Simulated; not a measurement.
# Na3Cl: structure types compared, part 3 of 4

2 trial structures of Na3Cl are relaxed, then compared.

DFT PBE, scalar-relativistic, plane waves, PAW.

## 8. Rattled and relaxed without symmetry (candidate A)

Atoms are moved at random (σ = 0.1 Å a coordinate) and the cell is strained at random by about 1.5 %.

input.yaml reads:

```yaml
crystal:
  lattice:
    - [6.3356712679, -0.0841616832, 0.013346196]
    - [-0.0841616832, 6.3419454516, -0.0118149308]
    - [0.013346196, -0.0118149308, 6.3189157627]
  atoms:
    - { symbol: Na, position: [0.0060050866, 0.4908171697, 0.261151237] }
    - { symbol: Na, position: [0.0171029893, 0.4891286271, 0.756341395] }
    - { symbol: Na, position: [0.2391879747, 0.0008640138, 0.4931620886] }
    - { symbol: Na, position: [0.7620714637, 0.0179107827, 0.4999900562] }
    - { symbol: Na, position: [0.5050448952, 0.7353749895, 0.011698603] }
    - { symbol: Na, position: [0.4793105902, 0.2567656211, -0.024588419] }
    - { symbol: Cl, position: [-0.0103605135, -0.0104199867, 0.0265029419] }
    - { symbol: Cl, position: [0.5016375138, 0.5195587828, 0.4757420973] }
basis:
  ecutwfc: 420
kpoints:
  mp_grid: { grid: [4, 4, 4] }
hamiltonian:
  xc: pbe
scf:
  occupations: { method: gaussian, width: 0.1 }
output:
  forces: true
  stress: true
  eigenvalues: true
relax:
  adjacent_minimum: "off"
  f_tol: 0.015
  max_steps: 120
  cell: { stress_tol: 0.15 }
```

Started as:

```console
$ dft run input.yaml --threads 1 --pin off --max-ram 2560MiB --backend cpu --events-out ev --progress --plain --runs-dir out
```

Output:

```text
Warning: RAYON_NUM_THREADS=1 ignored (pool sized by the plan → 1); use --threads N
[... 9 set-up lines as earlier in the session ...]
Crystal: 8 atoms, lattice volume = 253.850 Å³
Basis set: ecut = 420 eV, 4969 PW (Γ), exchange–correlation on 90×90×90 points (8 copies of the dense FFT grid, shifted against one another)
Bands: 42, of which v1, the nominal top of the filled ones, is band 34 counted from 1 (33 counted from 0)
Symmetry: 1 space group operations
Space group: P1 (ITA 1), of the structure as read, at distance tolerance 6.3e-5 Å
k-points: 36 of 64 (time reversal used)
[... 8 set-up lines as earlier in the session ...]
SCF iter   1: F=—  HF=-11081.454407 eV  |F-HF|=—  |Δ(HF+E_count)|=         —  Δρ=2.16e-3  dr2=4.68e-2  ethr=1.77e-3  ⟨swp⟩=9.5  Hψ=6310  notcnv=0
preconditioner: auto → Kerker (q_TF=auto, 2.191 Å⁻¹)  [metal: Δε(μ)=0.001 eV  Ē_g=5.514 eV  σ=0.100 eV  W_gap=0.01  n_scr=32 (ndim 8)  ℏωp=9.3 eV  f_vac=0.000  D(μ)=6.75/eV (n_scr^D=36)]
SCF iter   2: F=—  HF=-11081.447518 eV  |F-HF|=—  |Δ(HF+E_count)|=   6.89e-3  Δρ=1.20e-3  dr2=1.62e-2  ethr=6.89e-5  ⟨swp⟩=2.0  Hψ=1980  notcnv=0
SCF iter   3: F=—  HF=-11081.445650 eV  |F-HF|=—  |Δ(HF+E_count)|=   1.87e-3  Δρ=7.12e-4  dr2=5.95e-3  ethr=2.39e-5  ⟨swp⟩=1.0  Hψ=1450  notcnv=0
SCF iter   4: F=—  HF=-11081.444352 eV  |F-HF|=—  |Δ(HF+E_count)|=   1.30e-3  Δρ=2.14e-4  dr2=3.25e-4  ethr=8.75e-6  ⟨swp⟩=2.0  Hψ=1694  notcnv=0
SCF iter   5: F=—  HF=-11081.444316 eV  |F-HF|=—  |Δ(HF+E_count)|=   3.57e-5  Δρ=9.83e-5  dr2=6.41e-5  ethr=4.77e-7  ⟨swp⟩=2.0  Hψ=1739  notcnv=0
SCF iter   6: F=—  HF=-11081.444242 eV  |F-HF|=—  |Δ(HF+E_count)|=   7.37e-5  Δρ=3.36e-5  dr2=7.01e-6  ethr=9.42e-8  ⟨swp⟩=3.0  Hψ=2497  notcnv=0
SCF iter   7: F=—  HF=-11081.444242 eV  |F-HF|=—  |Δ(HF+E_count)|=   6.16e-7  Δρ=8.68e-6  dr2=6.79e-7  ethr=1.03e-8  ⟨swp⟩=2.0  Hψ=1744  notcnv=0
SCF iter   8: F=-11081.444242 eV  HF=-11081.444242 eV  |F-HF|=3.57e-8  |Δ(HF+E_count)|=   6.79e-8  Δρ=3.43e-6  dr2=8.97e-8  ethr=1.47e-10  ⟨swp⟩=8.9  Hψ=6677  notcnv=0
SCF 1 converged in 8 iterations: F = -11081.444242 eV  dr2 = 8.97e-8
relax step   1: F+E_penalty+E_count = -11081.44424153 eV  Δ(F+E_penalty+E_count) = +0.000e0 eV  max|allowed force component| = 2.284e-1 eV/Å  Δτ_max = 0.0000 Å  P = +0.007 GPa  Ω = 253.850 Å³  (8 SCF iters, dr2 threshold 1.00e-7 eV, accepted)
Crystal: 8 atoms, lattice volume = 253.700 Å³
Basis set: ecut = 420 eV, 4965 PW (Γ), exchange–correlation on 90×90×90 points (8 copies of the dense FFT grid, shifted against one another)
[... 2 set-up lines as earlier in the session ...]
iter 1 solved again at ethr=2.45e-4 eV; its pass at ethr=3.10e-3 eV (dr2=1.67e-1 eV) is discarded
SCF iter   1: F=—  HF=-11081.558015 eV  |F-HF|=—  |Δ(HF+E_count)|=         —  Δρ=4.91e-3  dr2=1.71e-1  ethr=2.45e-4  ⟨swp⟩=1.0  Hψ=6098  notcnv=0
preconditioner: auto → Kerker (q_TF=auto, 2.191 Å⁻¹)  [metal: Δε(μ)=0.012 eV  Ē_g=5.589 eV  σ=0.100 eV  W_gap=0.07  n_scr=36 (ndim 8)  ℏωp=9.3 eV  f_vac=0.000  D(μ)=6.32/eV (n_scr^D=32)]
SCF iter   2: F=—  HF=-11081.530847 eV  |F-HF|=—  |Δ(HF+E_count)|=   2.72e-2  Δρ=2.73e-3  dr2=7.44e-2  ethr=2.45e-4  ⟨swp⟩=1.0  Hψ=1512  notcnv=0
SCF iter   3: F=—  HF=-11081.512521 eV  |F-HF|=—  |Δ(HF+E_count)|=   1.83e-2  Δρ=6.53e-4  dr2=4.90e-3  ethr=1.09e-4  ⟨swp⟩=2.0  Hψ=1807  notcnv=0
SCF iter   4: F=—  HF=-11081.511323 eV  |F-HF|=—  |Δ(HF+E_count)|=   1.20e-3  Δρ=2.55e-4  dr2=7.61e-4  ethr=7.21e-6  ⟨swp⟩=1.9  Hψ=1575  notcnv=0
SCF iter   5: F=—  HF=-11081.511114 eV  |F-HF|=—  |Δ(HF+E_count)|=   2.09e-4  Δρ=1.31e-4  dr2=7.05e-5  ethr=1.12e-6  ⟨swp⟩=2.0  Hψ=1814  notcnv=0
SCF iter   6: F=—  HF=-11081.511100 eV  |F-HF|=—  |Δ(HF+E_count)|=   1.38e-5  Δρ=4.56e-5  dr2=9.72e-6  ethr=1.04e-7  ⟨swp⟩=2.0  Hψ=2715  notcnv=0
SCF iter   7: F=—  HF=-11081.511100 eV  |F-HF|=—  |Δ(HF+E_count)|=   6.76e-7  Δρ=1.74e-5  dr2=2.09e-6  ethr=1.43e-8  ⟨swp⟩=2.0  Hψ=2461  notcnv=0
SCF iter   8: F=-11081.511100 eV  HF=-11081.511100 eV  |F-HF|=1.09e-7  |Δ(HF+E_count)|=   1.33e-7  Δρ=6.71e-6  dr2=3.89e-7  ethr=1.18e-9  ⟨swp⟩=7.5  Hψ=5737  notcnv=0
SCF 2 converged in 8 iterations: F = -11081.511100 eV  dr2 = 3.89e-7
relax step   2: F+E_penalty+E_count = -11081.51109956 eV  Δ(F+E_penalty+E_count) = -6.686e-2 eV  max|allowed force component| = 3.169e-1 eV/Å  Δτ_max = 0.0897 Å  P = -0.011 GPa  Ω = 253.700 Å³  energy of the carried Pulay correction = +2.128e-6 eV  (8 SCF iters, dr2 threshold 8.00e-7 eV, accepted)
Crystal: 8 atoms, lattice volume = 254.054 Å³
Basis set: ecut = 420 eV, 4963 PW (Γ), exchange–correlation on 90×90×90 points (8 copies of the dense FFT grid, shifted against one another)
iter 1 solved again at ethr=2.98e-4 eV; its pass at ethr=3.10e-3 eV (dr2=2.03e-1 eV) is discarded
SCF iter   1: F=—  HF=-11081.661993 eV  |F-HF|=—  |Δ(HF+E_count)|=         —  Δρ=5.49e-3  dr2=2.06e-1  ethr=2.98e-4  ⟨swp⟩=1.0  Hψ=6078  notcnv=0
preconditioner: auto → Kerker (q_TF=auto, 2.190 Å⁻¹)  [metal: Δε(μ)=0.015 eV  Ē_g=5.599 eV  σ=0.100 eV  W_gap=0.08  n_scr=36 (ndim 8)  ℏωp=9.3 eV  f_vac=0.000  D(μ)=5.37/eV (n_scr^D=26)]
SCF iter   2: F=—  HF=-11081.628024 eV  |F-HF|=—  |Δ(HF+E_count)|=   3.40e-2  Δρ=3.02e-3  dr2=8.99e-2  ethr=2.98e-4  ⟨swp⟩=1.0  Hψ=1512  notcnv=0
SCF iter   3: F=—  HF=-11081.605807 eV  |F-HF|=—  |Δ(HF+E_count)|=   2.22e-2  Δρ=7.61e-4  dr2=7.09e-3  ethr=1.32e-4  ⟨swp⟩=2.0  Hψ=1806  notcnv=0
SCF iter   4: F=—  HF=-11081.604003 eV  |F-HF|=—  |Δ(HF+E_count)|=   1.80e-3  Δρ=3.03e-4  dr2=1.07e-3  ethr=1.04e-5  ⟨swp⟩=1.9  Hψ=1577  notcnv=0
SCF iter   5: F=—  HF=-11081.603807 eV  |F-HF|=—  |Δ(HF+E_count)|=   1.96e-4  Δρ=1.33e-4  dr2=9.63e-5  ethr=1.57e-6  ⟨swp⟩=2.0  Hψ=1811  notcnv=0
SCF iter   6: F=—  HF=-11081.603718 eV  |F-HF|=—  |Δ(HF+E_count)|=   8.88e-5  Δρ=5.08e-5  dr2=1.20e-5  ethr=1.42e-7  ⟨swp⟩=2.0  Hψ=2745  notcnv=0
SCF iter   7: F=—  HF=-11081.603717 eV  |F-HF|=—  |Δ(HF+E_count)|=   9.03e-7  Δρ=2.21e-5  dr2=2.36e-6  ethr=1.76e-8  ⟨swp⟩=2.0  Hψ=2744  notcnv=0
SCF iter   8: F=-11081.603717 eV  HF=-11081.603717 eV  |F-HF|=1.50e-7  |Δ(HF+E_count)|=   2.88e-7  Δρ=8.20e-6  dr2=5.54e-7  ethr=1.18e-9  ⟨swp⟩=7.8  Hψ=5773  notcnv=0
SCF 3 converged in 8 iterations: F = -11081.603717 eV  dr2 = 5.54e-7
relax step   3: F+E_penalty+E_count = -11081.60371668 eV  Δ(F+E_penalty+E_count) = -9.262e-2 eV  max|allowed force component| = 4.149e-1 eV/Å  Δτ_max = 0.1159 Å  P = -0.033 GPa  Ω = 254.054 Å³  energy of the carried Pulay correction = -2.877e-6 eV  (8 SCF iters, dr2 threshold 8.00e-7 eV, accepted)
[... from here on, the SCF cycles and remarks between the steps are left out ...]
relax step   4: F+E_penalty+E_count = -11081.74060069 eV  Δ(F+E_penalty+E_count) = -1.369e-1 eV  max|allowed force component| = 4.976e-1 eV/Å  Δτ_max = 0.1484 Å  P = -0.057 GPa  Ω = 254.883 Å³  energy of the carried Pulay correction = -1.455e-5 eV  (8 SCF iters, dr2 threshold 8.00e-7 eV, accepted)
relax step   5: F+E_penalty+E_count = -11081.94878145 eV  Δ(F+E_penalty+E_count) = -2.082e-1 eV  max|allowed force component| = 5.337e-1 eV/Å  Δτ_max = 0.1950 Å  P = -0.008 GPa  Ω = 255.390 Å³  energy of the carried Pulay correction = -2.166e-5 eV  (8 SCF iters, dr2 threshold 8.00e-7 eV, accepted)
relax step   6: F+E_penalty+E_count = -11082.15510373 eV  Δ(F+E_penalty+E_count) = -2.063e-1 eV  max|allowed force component| = 4.894e-1 eV/Å  Δτ_max = 0.1946 Å  P = -0.080 GPa  Ω = 259.887 Å³  energy of the carried Pulay correction = -8.419e-5 eV  (8 SCF iters, dr2 threshold 8.00e-7 eV, accepted)
relax step   7: F+E_penalty+E_count = -11082.34556169 eV  Δ(F+E_penalty+E_count) = -1.905e-1 eV  max|allowed force component| = 2.906e-1 eV/Å  Δτ_max = 0.1948 Å  P = +0.143 GPa  Ω = 261.291 Å³  energy of the carried Pulay correction = -1.035e-4 eV  (8 SCF iters, dr2 threshold 8.00e-7 eV, accepted)
relax step   8: F+E_penalty+E_count = -11082.49617830 eV  Δ(F+E_penalty+E_count) = -1.506e-1 eV  max|allowed force component| = 1.709e-1 eV/Å  Δτ_max = 0.1950 Å  P = +0.295 GPa  Ω = 264.556 Å³  energy of the carried Pulay correction = -1.480e-4 eV  (7 SCF iters, dr2 threshold 8.00e-7 eV, accepted)
relax step   9: F+E_penalty+E_count = -11082.64170354 eV  Δ(F+E_penalty+E_count) = -1.455e-1 eV  max|allowed force component| = 1.355e-1 eV/Å  Δτ_max = 0.2000 Å  P = +0.134 GPa  Ω = 270.637 Å³  energy of the carried Pulay correction = -2.293e-4 eV  (7 SCF iters, dr2 threshold 8.00e-7 eV, accepted)
relax step  10: F+E_penalty+E_count = -11082.74746418 eV  Δ(F+E_penalty+E_count) = -1.058e-1 eV  max|allowed force component| = 1.060e-1 eV/Å  Δτ_max = 0.1907 Å  P = +0.076 GPa  Ω = 273.849 Å³  energy of the carried Pulay correction = -2.715e-4 eV  (7 SCF iters, dr2 threshold 8.00e-7 eV, accepted)
relax step  11: F+E_penalty+E_count = -11082.83887520 eV  Δ(F+E_penalty+E_count) = -9.141e-2 eV  max|allowed force component| = 8.558e-2 eV/Å  Δτ_max = 0.1953 Å  P = +0.069 GPa  Ω = 275.968 Å³  energy of the carried Pulay correction = -2.991e-4 eV  (7 SCF iters, dr2 threshold 8.00e-7 eV, accepted)
relax step  12: F+E_penalty+E_count = -11082.94811894 eV  Δ(F+E_penalty+E_count) = -1.092e-1 eV  max|allowed force component| = 1.433e-1 eV/Å  Δτ_max = 0.1951 Å  P = +0.114 GPa  Ω = 277.430 Å³  energy of the carried Pulay correction = -3.180e-4 eV  (7 SCF iters, dr2 threshold 8.00e-7 eV, accepted)
relax step  13: F+E_penalty+E_count = -11083.05309869 eV  Δ(F+E_penalty+E_count) = -1.050e-1 eV  max|allowed force component| = 1.027e-1 eV/Å  Δτ_max = 0.2000 Å  P = +0.019 GPa  Ω = 275.876 Å³  energy of the carried Pulay correction = -2.979e-4 eV  (7 SCF iters, dr2 threshold 8.00e-7 eV, accepted)
relax step  14: F+E_penalty+E_count = -11083.15693872 eV  Δ(F+E_penalty+E_count) = -1.038e-1 eV  max|allowed force component| = 1.552e-1 eV/Å  Δτ_max = 0.1939 Å  P = -0.173 GPa  Ω = 273.340 Å³  energy of the carried Pulay correction = -2.649e-4 eV  (7 SCF iters, dr2 threshold 8.00e-7 eV, accepted)
relax step  15: F+E_penalty+E_count = -11083.27989019 eV  Δ(F+E_penalty+E_count) = -1.230e-1 eV  max|allowed force component| = 1.779e-1 eV/Å  Δτ_max = 0.1955 Å  P = -0.037 GPa  Ω = 264.132 Å³  energy of the carried Pulay correction = -1.422e-4 eV  (7 SCF iters, dr2 threshold 8.00e-7 eV, accepted)
relax step  16: F+E_penalty+E_count = -11083.35331898 eV  Δ(F+E_penalty+E_count) = -7.343e-2 eV  max|allowed force component| = 1.514e-1 eV/Å  Δτ_max = 0.1928 Å  P = -0.017 GPa  Ω = 259.082 Å³  energy of the carried Pulay correction = -7.307e-5 eV  (7 SCF iters, dr2 threshold 8.00e-7 eV, accepted)
relax step  17: F+E_penalty+E_count = -11083.40792678 eV  Δ(F+E_penalty+E_count) = -5.461e-2 eV  max|allowed force component| = 1.067e-1 eV/Å  Δτ_max = 0.2000 Å  P = +0.116 GPa  Ω = 255.983 Å³  energy of the carried Pulay correction = -2.997e-5 eV  (7 SCF iters, dr2 threshold 8.00e-7 eV, accepted)
relax step  18: F+E_penalty+E_count = -11083.46105101 eV  Δ(F+E_penalty+E_count) = -5.312e-2 eV  max|allowed force component| = 9.113e-2 eV/Å  Δτ_max = 0.1970 Å  P = -0.002 GPa  Ω = 256.626 Å³  energy of the carried Pulay correction = -3.895e-5 eV  (7 SCF iters, dr2 threshold 7.11e-7 eV, accepted)
relax step  19: F+E_penalty+E_count = -11083.51384186 eV  Δ(F+E_penalty+E_count) = -5.279e-2 eV  max|allowed force component| = 8.225e-2 eV/Å  Δτ_max = 0.2000 Å  P = +0.009 GPa  Ω = 255.672 Å³  energy of the carried Pulay correction = -2.562e-5 eV  (8 SCF iters, dr2 threshold 5.19e-7 eV, accepted)
relax step  20: F+E_penalty+E_count = -11083.52874784 eV  Δ(F+E_penalty+E_count) = -1.491e-2 eV  max|allowed force component| = 1.251e-1 eV/Å  Δτ_max = 0.1945 Å  P = +0.056 GPa  Ω = 254.478 Å³  energy of the carried Pulay correction = -8.852e-6 eV  (7 SCF iters, dr2 threshold 4.23e-7 eV, accepted)
Crystal: 8 atoms, lattice volume = 255.146 Å³
iter 1 solved again at ethr=3.07e-4 eV; its pass at ethr=3.10e-3 eV (dr2=2.09e-1 eV) is discarded
SCF iter   1: F=—  HF=-11083.631895 eV  |F-HF|=—  |Δ(HF+E_count)|=         —  Δρ=7.56e-3  dr2=2.11e-1  ethr=3.07e-4  ⟨swp⟩=1.0  Hψ=7199  notcnv=0
preconditioner: auto → LDOS  [insulator: Δε(μ)=0.137 eV  Ē_g=6.541 eV  σ=0.100 eV  W_gap=0.62  n_scr=48 (ndim 8)  ℏωp=9.3 eV  f_vac=0.048  D(μ)=1.00/eV (n_scr^D=2)  ε∞_Penn≈3.0  β→1.0]
SCF iter   2: F=—  HF=-11083.620416 eV  |F-HF|=—  |Δ(HF+E_count)|=   1.15e-2  Δρ=5.85e-3  dr2=1.75e-1  ethr=3.07e-4  ⟨swp⟩=2.4  Hψ=2623  notcnv=0  defer=1
SCF iter   3: F=—  HF=-11083.559624 eV  |F-HF|=—  |Δ(HF+E_count)|=   6.08e-2  Δρ=6.52e-4  dr2=1.40e-3  ethr=2.58e-4  ⟨swp⟩=2.0  Hψ=2151  notcnv=0  defer=3
SCF iter   4: F=—  HF=-11083.559418 eV  |F-HF|=—  |Δ(HF+E_count)|=   2.06e-4  Δρ=1.62e-4  dr2=1.02e-4  ethr=2.06e-6  ⟨swp⟩=2.0  Hψ=1891  notcnv=0  defer=3
SCF iter   5: F=—  HF=-11083.559441 eV  |F-HF|=—  |Δ(HF+E_count)|=   2.30e-5  Δρ=5.97e-5  dr2=1.76e-5  ethr=1.50e-7  ⟨swp⟩=2.0  Hψ=1869  notcnv=0  defer=3
SCF iter   6: F=—  HF=-11083.559443 eV  |F-HF|=—  |Δ(HF+E_count)|=   2.46e-6  Δρ=1.61e-5  dr2=1.57e-6  ethr=2.58e-8  ⟨swp⟩=2.0  Hψ=1815  notcnv=0  defer=3
SCF iter   7: F=-11083.559444 eV  HF=-11083.559444 eV  |F-HF|=2.87e-8  |Δ(HF+E_count)|=   7.68e-7  Δρ=5.43e-6  dr2=1.53e-7  ethr=1.18e-9  ⟨swp⟩=6.6  Hψ=5705  notcnv=0
SCF 21 converged in 7 iterations: F = -11083.559444 eV  dr2 = 1.53e-7
relax step  21: F+E_penalty+E_count = -11083.55944417 eV  Δ(F+E_penalty+E_count) = -3.070e-2 eV  max|allowed force component| = 3.222e-2 eV/Å  Δτ_max = 0.1202 Å  P = +0.101 GPa  Ω = 255.146 Å³  energy of the carried Pulay correction = -1.824e-5 eV  (7 SCF iters, dr2 threshold 8.00e-7 eV, accepted)
Crystal: 8 atoms, lattice volume = 255.335 Å³
Basis set: ecut = 420 eV, 4993 PW (Γ), exchange–correlation on 90×90×90 points (8 copies of the dense FFT grid, shifted against one another)
iter 1 solved again at ethr=4.72e-4 eV; its pass at ethr=3.10e-3 eV (dr2=3.21e-1 eV) is discarded
SCF iter   1: F=—  HF=-11083.681841 eV  |F-HF|=—  |Δ(HF+E_count)|=         —  Δρ=1.02e-2  dr2=3.23e-1  ethr=4.72e-4  ⟨swp⟩=1.0  Hψ=8558  notcnv=0
preconditioner: auto → Kerker (q_TF=auto, 2.188 Å⁻¹)  [metal: Δε(μ)=0.106 eV  Ē_g=6.523 eV  σ=0.100 eV  W_gap=0.48  n_scr=44 (ndim 8)  ℏωp=9.3 eV  f_vac=0.048  D(μ)=0.90/eV (n_scr^D=0)]
SCF iter   2: F=—  HF=-11083.605722 eV  |F-HF|=—  |Δ(HF+E_count)|=   7.61e-2  Δρ=5.29e-3  dr2=1.00e-1  ethr=4.72e-4  ⟨swp⟩=2.0  Hψ=1728  notcnv=0
SCF iter   3: F=—  HF=-11083.572751 eV  |F-HF|=—  |Δ(HF+E_count)|=   3.30e-2  Δρ=8.82e-4  dr2=5.84e-3  ethr=1.48e-4  ⟨swp⟩=2.0  Hψ=1916  notcnv=0
SCF iter   4: F=—  HF=-11083.571224 eV  |F-HF|=—  |Δ(HF+E_count)|=   1.53e-3  Δρ=3.44e-4  dr2=8.01e-4  ethr=8.59e-6  ⟨swp⟩=2.4  Hψ=1944  notcnv=0
SCF iter   5: F=—  HF=-11083.571194 eV  |F-HF|=—  |Δ(HF+E_count)|=   2.95e-5  Δρ=1.96e-4  dr2=1.44e-4  ethr=1.18e-6  ⟨swp⟩=2.0  Hψ=2587  notcnv=0
SCF iter   6: F=—  HF=-11083.571142 eV  |F-HF|=—  |Δ(HF+E_count)|=   5.18e-5  Δρ=5.61e-5  dr2=3.22e-5  ethr=2.12e-7  ⟨swp⟩=2.0  Hψ=2664  notcnv=0
SCF iter   7: F=—  HF=-11083.571144 eV  |F-HF|=—  |Δ(HF+E_count)|=   1.49e-6  Δρ=2.22e-5  dr2=9.80e-6  ethr=4.74e-8  ⟨swp⟩=2.0  Hψ=1676  notcnv=0
Step cancelled. What follows is not a result of the run: it is the report of the last solve that finished, which converged after 7 SCF iterations.
Free energy (F): -11083.559444 eV
Harris-Foulkes:  -11083.559444 eV  (|F-HF|=2.87e-8)
Internal energy: -11083.554135 eV  (E = F + TS)
E sigma→0 (E₀):  -11083.556789 eV
Entropy (-TS):   -0.005310 eV (-0.664 meV/atom)
Fermi energy:    3.027613 eV
--- Per-component energies (eV) ---
  E_band       = -1482.157875
  E_kinetic    = 1047.807448
  E_local      = -9250.357817  (includes V_loc(G=0)·N_el)
  E_nonlocal   = 746.838769
  E_hartree    = 3375.475036
  E_xc         = -447.507771
  E_vxc        = -543.758096  (∫ρ·V_xc dr)
  E_paw        = -2897.708404  (= ΣΔE_a)
  E_vpaw       = -233.642027  (= ΣTr[D̂ρ^β])
  E_aug_tail   = -0.000077  (compensation charges beyond the density's cutoff)
  E_ewald      = -3658.101317
  E_smearing   = -0.005310  (= −TS)
  E_closure    = -0.000000  (closes the sum)
  Σ components = -11083.559444   (vs F -11083.559444, Δ=0.00e0)
--- Forces (eV/Å), atoms counted from 1 ---
  atom   1  Na    -0.00418898    -0.00024323    -0.01939365
  atom   2  Na     0.01688367     0.01690069     0.01111595
  atom   3  Na     0.00323091     0.00836555     0.02477183
  atom   4  Na    -0.00348553    -0.00165589     0.00067126
  atom   5  Na    -0.00184962    -0.00438709    -0.00083406
  atom   6  Na    -0.02297427    -0.01984013    -0.01959683
  atom   7  Cl     0.03223288    -0.00827571     0.00603960
  atom   8  Cl    -0.01976186     0.00919139    -0.00256297
  max |Σ_I F_I| component: 2.11e-4 eV/Å
--- Stress (GPa, compression-positive) ---
       -0.012148      -0.061386       0.137875
       -0.061386       0.056445      -0.000858
        0.137875      -0.000858       0.251691
  P = ⅓ Tr σ = 0.0987 GPa (0.987 kbar)
--- Band table (eV; the first three rows and the last of 36) ---
  k-point 0: bands = ["-50.5708", "-50.5698", "-50.2954", "-50.2935", "-50.2495", "-50.2490", "-22.5082", "-22.5055", "-22.4911", "-22.4863", "-22.4811", "-22.4794", "-22.2363", "-22.2324", "-22.2187", "-22.2156", "-22.2083", "-22.1889", "-22.1847", "-22.1832", "-22.1684", "-22.1636", "-22.1591", "-22.1502", "-13.9043", "-13.6925", "-2.9141", "-2.5250", "-2.3281", "-2.0883", "-2.0715", "-1.5666", "0.3262", "3.5358", "3.7719", "3.9290", "4.0647", "5.5522", "6.1363", "6.2466", "6.4349", "6.4911"]
  k-point 1: bands = ["-50.5708", "-50.5698", "-50.2954", "-50.2936", "-50.2495", "-50.2490", "-22.5082", "-22.5053", "-22.4910", "-22.4863", "-22.4816", "-22.4797", "-22.2363", "-22.2326", "-22.2186", "-22.2148", "-22.2072", "-22.1903", "-22.1848", "-22.1842", "-22.1685", "-22.1637", "-22.1593", "-22.1506", "-13.9042", "-13.6925", "-2.9131", "-2.5610", "-2.3278", "-2.0912", "-2.0713", "-1.5665", "0.5667", "2.7394", "3.7167", "3.9198", "4.9644", "5.5456", "5.9527", "6.2197", "6.3139", "6.6491"]
  k-point 2: bands = ["-50.5708", "-50.5698", "-50.2953", "-50.2936", "-50.2495", "-50.2490", "-22.5079", "-22.5052", "-22.4913", "-22.4862", "-22.4810", "-22.4795", "-22.2361", "-22.2326", "-22.2183", "-22.2143", "-22.2045", "-22.1928", "-22.1848", "-22.1841", "-22.1685", "-22.1636", "-22.1595", "-22.1506", "-13.9040", "-13.6925", "-2.9122", "-2.5948", "-2.3275", "-2.0941", "-2.0710", "-1.5664", "0.9188", "2.1226", "3.6312", "4.1699", "5.1261", "5.5170", "6.1346", "6.1892", "6.4213", "6.7501"]
  k-point 35: bands = ["-50.5707", "-50.5698", "-50.2953", "-50.2935", "-50.2493", "-50.2491", "-22.5067", "-22.5058", "-22.4924", "-22.4918", "-22.4795", "-22.4788", "-22.2364", "-22.2339", "-22.2173", "-22.2148", "-22.2037", "-22.1914", "-22.1849", "-22.1841", "-22.1666", "-22.1658", "-22.1548", "-22.1532", "-13.8239", "-13.7361", "-2.8763", "-2.7159", "-2.3621", "-2.1884", "-2.0763", "-1.7086", "2.0400", "2.5265", "3.4191", "3.8144", "3.9587", "4.4765", "5.3110", "6.0616", "6.7586", "6.7732"]
End of that report.
Error: SIGTERM received: cancelled by the caller after 7 completed SCF iterations
```

Wall time 9.6 min (1 thread of Intel Xeon Platinum 8488C (Sapphire Rapids), shared host).

The run hit its time limit, so its numbers aren't used.

## 9. Candidate B: anti-BiF3 (D0_3) type (Fm-3m, No. 225)

It takes space group Fm-3m (No. 225, cubic). The conventional cell has a = 7.903 Å, b = 7.903 Å, c = 7.903 Å, α = 90.00°, β = 90.00°, γ = 90.00°. Na (site symmetry m-3m) has 8 Na at 3.42 Å as nearest neighbours. Na (site symmetry -43m) has 4 Na at 3.42 Å and 4 Cl at 3.42 Å as nearest neighbours. Around Cl (site symmetry m-3m) lie 8 Na at 3.42 Å.

```cif
data_structure
_symmetry_space_group_name_H-M 'P 1'
_symmetry_Int_Tables_number 1
_cell_length_a 5.5879
_cell_length_b 5.5879
_cell_length_c 5.5879
_cell_angle_alpha 60.000
_cell_angle_beta 60.000
_cell_angle_gamma 60.000
_cell_volume 123.38
loop_
_atom_site_label
_atom_site_type_symbol
_atom_site_fract_x
_atom_site_fract_y
_atom_site_fract_z
_atom_site_occupancy
Na1 Na 0.50000 0.50000 0.50000 1
Na2 Na 0.25000 0.25000 0.25000 1
Na3 Na 0.75000 0.75000 0.75000 1
Cl1 Cl 0.00000 0.00000 0.00000 1
```

(Part 3 of 4 ends here.)
